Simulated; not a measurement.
# SiH3Br (singlet): wave-function methods side by side at distance Br1–H2 along a hydrogen transfer = 1.849 Å, cc-pVDZ

How much of the correlation energy of SiH3Br (singlet) does each wave-function method recover here?

The runs use an electronic-structure code, Gaussian basis; cc-pVDZ, core rule «outside noble gas», up to 19 orbitals frozen.

Plan: UHF; CCSD(T) on RHF; CCSD(T) on UHF; BCCD(T) on RHF; CISD; CCSDT(Q) on RHF; CCSDT(Q) on UHF; CASSCF and MRCISD+Q, 2 electrons in 2 orbitals; CASSCF and NEVPT2, 2 electrons in 2 orbitals; CASSCF and NEVPT2, 14 electrons in 11 orbitals.

3 further runs of the same task are left out: 1 for a mislabelled method, 2 that didn't finish.

**1. What is computed**

The geometry derives from fragments relaxed apart (PBE0/def2-TZVP) and kept rigid, so it is no stationary point. A hydrogen atom is moved between rigid fragments. No spin-orbit coupling is included. The filled d shell of Br may be among the frozen orbitals whatever the setting's name suggests; the logs give the count.

5 atoms, charge 0, spin multiplicity 1.

Atoms are counted from 1 here; the program's logs count them from 0.

Bond lengths: H2–Si3 1.440 Å, Si3–H4 1.526 Å, Si3–H5 1.526 Å. Angles: H2–Si3–H4 113.7°, H2–Si3–H5 113.7°, H4–Si3–H5 91.2°.

In the tables R marks a restricted determinant and U an unrestricted one; 'valence' is the active space of 14 electrons in 11 orbitals; 'pair' is the active space of 2 electrons in 2 orbitals; energies count from the table's Hartree-Fock row.

**2. UHF**

File in.yaml:

```yaml
crystal:
  periodic: [false, false, false]
  atoms:
    - {symbol: Br, position_ang: [-0.919720, 0.015876, 0.000000]}
    - {symbol: H, position_ang: [0.929280, 0.015876, 0.000000]}
    - {symbol: Si, position_ang: [2.369280, 0.015876, 0.000000]}
    - {symbol: H, position_ang: [2.981460, -0.858408, 1.090012]}
    - {symbol: H, position_ang: [2.981460, -0.858408, -1.090012]}
basis:
  gaussian: {orbitals: cc-pVDZ}
magnetization: {spin_polarized: true, initial_magnetization: 0}
hamiltonian: {xc: hf}
output: {orbitals: {seedname: orbitals}}
```

The run is started by

```sh
> dft run in.yaml --threads 1 --pin off --events-out ev --progress --plain --max-ram 2393MiB
```

The program printed:

```text
Functional definition: HF
  name "HF"
  cite "Fock, Z. Phys. 61, 126 (1930) doi:10.1007/BF01340294"
  parent pbe
  exchange = exact_x
  correlation = 0
631 factors; integrals over basis functions are off by at most 1.3e-3 eV
mean field evaluation 1: about -77902.4811 eV, gradient 1.3e1 eV
mean field evaluation 2: about -77902.4825 eV, gradient 1.3e1 eV
mean field evaluation 4: about -77904.0981 eV, gradient 1.1e0 eV
mean field evaluation 8: about -77904.1398 eV, gradient 7.7e-3 eV
mean field evaluation 16: about -77905.2727 eV, gradient 9.6e-3 eV
mean field evaluation 32: about -77904.5071 eV, gradient 4.6e0 eV
mean field evaluation 64: about -77904.1317 eV, gradient 3.0e-1 eV
mean field evaluation 96: about -77904.7782 eV, gradient 3.2e0 eV
mean field -77905.27273207 eV, -2862.9659668131 hartree, gradient 3.1e-5 eV, S^2 0.911045; 3 other end points of the search recorded, 0 dependent functions left out
reference -77905.27273207 eV, -2862.9659668131 hartree; 26, 26 occupied and 34, 34 virtual orbitals, 631 factors
Total energy: -77905.27273207 eV, -2862.9659668131 hartree
```

Wall time 3.6 s (1 thread of Arm Neoverse V2, shared host).

From the report: ⟨S²⟩ of the determinant 0.911 (pure singlet: 0.00). The determinant is far from a pure spin state, so its energy mixes those of several spin states (harmless only where they are near-degenerate, as at dissociation).

The unrestricted solution breaks the spin symmetry, so the restricted determinant is unstable here.

**3. CCSD(T) on RHF**

Changes to in.yaml since step 2:

```diff
@@ -10,4 +10,3 @@
   gaussian: {orbitals: cc-pVDZ}
-magnetization: {spin_polarized: true, initial_magnetization: 0}
-hamiltonian: {xc: hf}
-output: {orbitals: {seedname: orbitals}}
+magnetization: {spin_polarized: false}
+correlation: {method: ccsd_t, electrons: outside_noble_gas}
```

Same command.

The program printed, cut to the lines that bear on the results:

```text
Functional definition: HF
  name "HF"
  cite "Fock, Z. Phys. 61, 126 (1930) doi:10.1007/BF01340294"
  parent pbe
[...]
631 factors; integrals over basis functions are off by at most 1.3e-3 eV
[...]
mean field -77904.13984315 eV, -2862.9243339132 hartree, gradient 2.6e-6 eV, S^2 0.000000; 1 other end points of the search recorded, 0 dependent functions left out; unrestricted orbitals would lower it
[...]
unrestricted determinant -77905.27273207 eV, -2862.9659668131 hartree, S^2 0.9110
19 core orbitals not correlated: weight in the atoms' cores, before any rotation towards them, 1.000 or more for the frozen orbitals, at most 0.000 for the correlated occupied ones
reference -77904.13984315 eV, -2862.9243339132 hartree; 7, 7 occupied and 34, 34 virtual orbitals, 631 factors
second order -6.53874140 eV of doubles, -0.00000000 eV of singles
cycle   1  -7.19928719 eV  change   -6.6e-1 eV  update   1.2e-1
[...]
cycle  15  -7.65563476 eV  change    6.6e-6 eV  update   4.8e-6
perturbative correction -0.34729130 eV, -0.0127627201 hartree
Total energy: -77912.14276922 eV, -2863.2184360216 hartree
```

Run time: 2.2 s. Hardware: 1 thread of Arm Neoverse V2, shared host.

From the report: correlation -8.0029 eV; T1 0.037; largest double amplitude 0.27.

**4. CCSD(T) on UHF**

Changes to in.yaml since step 3:

```diff
@@ -10,3 +10,3 @@
   gaussian: {orbitals: cc-pVDZ}
-magnetization: {spin_polarized: false}
+magnetization: {spin_polarized: true, initial_magnetization: 0}
 correlation: {method: ccsd_t, electrons: outside_noble_gas}
```

Launched as before.

The program printed, cut to the lines that bear on the results:

```text
Functional definition: HF
  name "HF"
  cite "Fock, Z. Phys. 61, 126 (1930) doi:10.1007/BF01340294"
  parent pbe
[...]
631 factors; integrals over basis functions are off by at most 1.3e-3 eV
[...]
mean field -77905.27273207 eV, -2862.9659668131 hartree, gradient 2.1e-6 eV, S^2 0.911045; 12 other end points of the search recorded, 0 dependent functions left out
determinant -77905.27273207 eV, -2862.9659668131 hartree, with singles and doubles -77911.86758871 eV, -2863.2083233245 hartree
determinant -77904.12466483 eV, -2862.9237761203 hartree, with singles and doubles -77910.62290993 eV, -2863.1625822229 hartree
determinant -77904.10688306 eV, -2862.9231226522 hartree, with singles and doubles -77910.58815728 eV, -2863.1613050865 hartree
determinant -77904.13984315 eV, -2862.9243339132 hartree, with singles and doubles -77911.79304522 eV, -2863.2055839016 hartree
19 core orbitals not correlated: weight in the atoms' cores, before any rotation towards them, 1.000 or more for the frozen orbitals, at most 0.000 for the correlated occupied ones
reference -77905.27273207 eV, -2862.9659668131 hartree; 7, 7 occupied and 34, 34 virtual orbitals, 631 factors
second order -5.48060616 eV of doubles, -0.00000000 eV of singles
cycle   1  -6.59643411 eV  change   -1.6e-3 eV  update   6.0e-3
[...]
cycle  13  -6.61446691 eV  change    9.0e-6 eV  update   1.1e-5
perturbative correction -0.14937883 eV, -0.0054895709 hartree
Total energy: -77912.03657781 eV, -2863.2145335594 hartree
```

It took 16 s on 1 thread of Arm Neoverse V2, shared host.

From the report: ⟨S²⟩ of the determinant 0.911 (pure singlet: 0.00); correlation -6.7638 eV; T1 0.034; largest double amplitude 0.09. The determinant is far from a pure spin state, so its energy mixes those of several spin states (harmless only where they are near-degenerate, as at dissociation).

**5. BCCD(T) on RHF**

Changes to in.yaml since step 4:

```diff
@@ -10,3 +10,3 @@
   gaussian: {orbitals: cc-pVDZ}
-magnetization: {spin_polarized: true, initial_magnetization: 0}
-correlation: {method: ccsd_t, electrons: outside_noble_gas}
+magnetization: {spin_polarized: false}
+correlation: {method: bccd_t, electrons: outside_noble_gas}
```

Same command.

The program printed, cut to the lines that bear on the results:

```text
Functional definition: HF
  name "HF"
  cite "Fock, Z. Phys. 61, 126 (1930) doi:10.1007/BF01340294"
  parent pbe
[...]
631 factors; integrals over basis functions are off by at most 1.3e-3 eV
[...]
mean field -77904.13984315 eV, -2862.9243339132 hartree, gradient 2.6e-6 eV, S^2 0.000000; 1 other end points of the search recorded, 0 dependent functions left out; unrestricted orbitals would lower it
[...]
unrestricted determinant -77905.27273207 eV, -2862.9659668131 hartree, S^2 0.9110
19 core orbitals not correlated: weight in the atoms' cores, before any rotation towards them, 1.000 or more for the frozen orbitals, at most 0.000 for the correlated occupied ones
reference -77904.13984315 eV, -2862.9243339132 hartree; 7, 7 occupied and 34, 34 virtual orbitals, 631 factors
second order -6.53874140 eV of doubles, -0.00000000 eV of singles
cycle   1  -7.21326865 eV  change   -6.7e-1 eV  update   1.2e-1
[...]
cycle  15  -7.64448487 eV  change    4.4e-6 eV  update   5.5e-6
perturbative correction -0.33926966 eV, -0.0124679300 hartree
Total energy: -77912.12359768 eV, -2863.2177314805 hartree
```

Wall time 2.1 s (1 thread of Arm Neoverse V2, shared host).

From the report: correlation -7.9838 eV; largest double amplitude 0.27.

**6. CISD**

Changes to in.yaml since step 5:

```diff
@@ -10,3 +10,2 @@
   gaussian: {orbitals: cc-pVDZ}
-magnetization: {spin_polarized: false}
-correlation: {method: bccd_t, electrons: outside_noble_gas}
+correlation: {active_space: {ras: {orbitals: [7, 0, 34], electrons: 14, max_holes: 2, max_particles: 2}, fixed_orbitals: true}}
```

Same command.

The program printed:

```text
Functional definition: HF
  name "HF"
  cite "Fock, Z. Phys. 61, 126 (1930) doi:10.1007/BF01340294"
  parent pbe
  exchange = exact_x
  correlation = 0
631 factors; integrals over basis functions are off by at most 1.3e-3 eV
mean field evaluation 1: about -77902.4811 eV, gradient 1.8e1 eV
mean field evaluation 2: about -77902.4825 eV, gradient 1.8e1 eV
mean field evaluation 4: about -77904.0981 eV, gradient 1.6e0 eV
mean field evaluation 8: about -77904.1395 eV, gradient 1.5e-1 eV
mean field evaluation 16: about -77901.1966 eV, gradient 2.4e1 eV
mean field -77904.13984315 eV, -2862.9243339132 hartree, gradient 2.6e-6 eV, S^2 0.000000; 1 other end points of the search recorded, 0 dependent functions left out
reference -77904.13984315 eV, -2862.9243339132 hartree; 26, 26 occupied and 34, 34 virtual orbitals, 631 factors
state -77910.92700207 eV, -2863.1737574028 hartree
Total energy: -77910.92700207 eV, -2863.1737574028 hartree
```

Run time: 1.8 s. Hardware: 1 thread of Arm Neoverse V2, shared host.

From the report: 40,855 determinants.

**7. CCSDT(Q) on RHF**

Changes to in.yaml since step 6:

```diff
@@ -10,2 +10,3 @@
   gaussian: {orbitals: cc-pVDZ}
-correlation: {active_space: {ras: {orbitals: [7, 0, 34], electrons: 14, max_holes: 2, max_particles: 2}, fixed_orbitals: true}}
+magnetization: {spin_polarized: false}
+correlation: {method: ccsdt_q, electrons: outside_noble_gas}
```

Same command.

The program printed, cut to the lines that bear on the results:

```text
Functional definition: HF
  name "HF"
  cite "Fock, Z. Phys. 61, 126 (1930) doi:10.1007/BF01340294"
  parent pbe
[...]
1140 factors; integrals over basis functions are off by at most 2.6e-7 eV
[...]
mean field -77904.13988215 eV, -2862.9243353465 hartree, gradient 2.9e-6 eV, S^2 0.000000; 1 other end points of the search recorded, 0 dependent functions left out; unrestricted orbitals would lower it
[...]
unrestricted determinant -77905.27278357 eV, -2862.9659687056 hartree, S^2 0.9110
19 core orbitals not correlated: weight in the atoms' cores, before any rotation towards them, 1.000 or more for the frozen orbitals, at most 0.000 for the correlated occupied ones
reference -77904.13988215 eV, -2862.9243353465 hartree; 7, 7 occupied and 34, 34 virtual orbitals, 1140 factors
second order -6.53878538 eV of doubles, -0.00000000 eV of singles
cycle   1  -7.19928842 eV  change   -6.6e-1 eV  update   1.3e-1
[...]
cycle  22  -8.04468962 eV  change    5.3e-7 eV  update   1.0e-6
perturbative correction -0.04026266 eV, -0.0014796256 hartree
Total energy: -77912.22483443 eV, -2863.2214518626 hartree
```

Run time: 15 s. Hardware: 1 thread of Arm Neoverse V2, shared host; peak memory 0.28 GiB.

From the report: correlation -8.0850 eV; T1 0.044; largest double amplitude 0.39.

(Continued in part 2 of 2.)
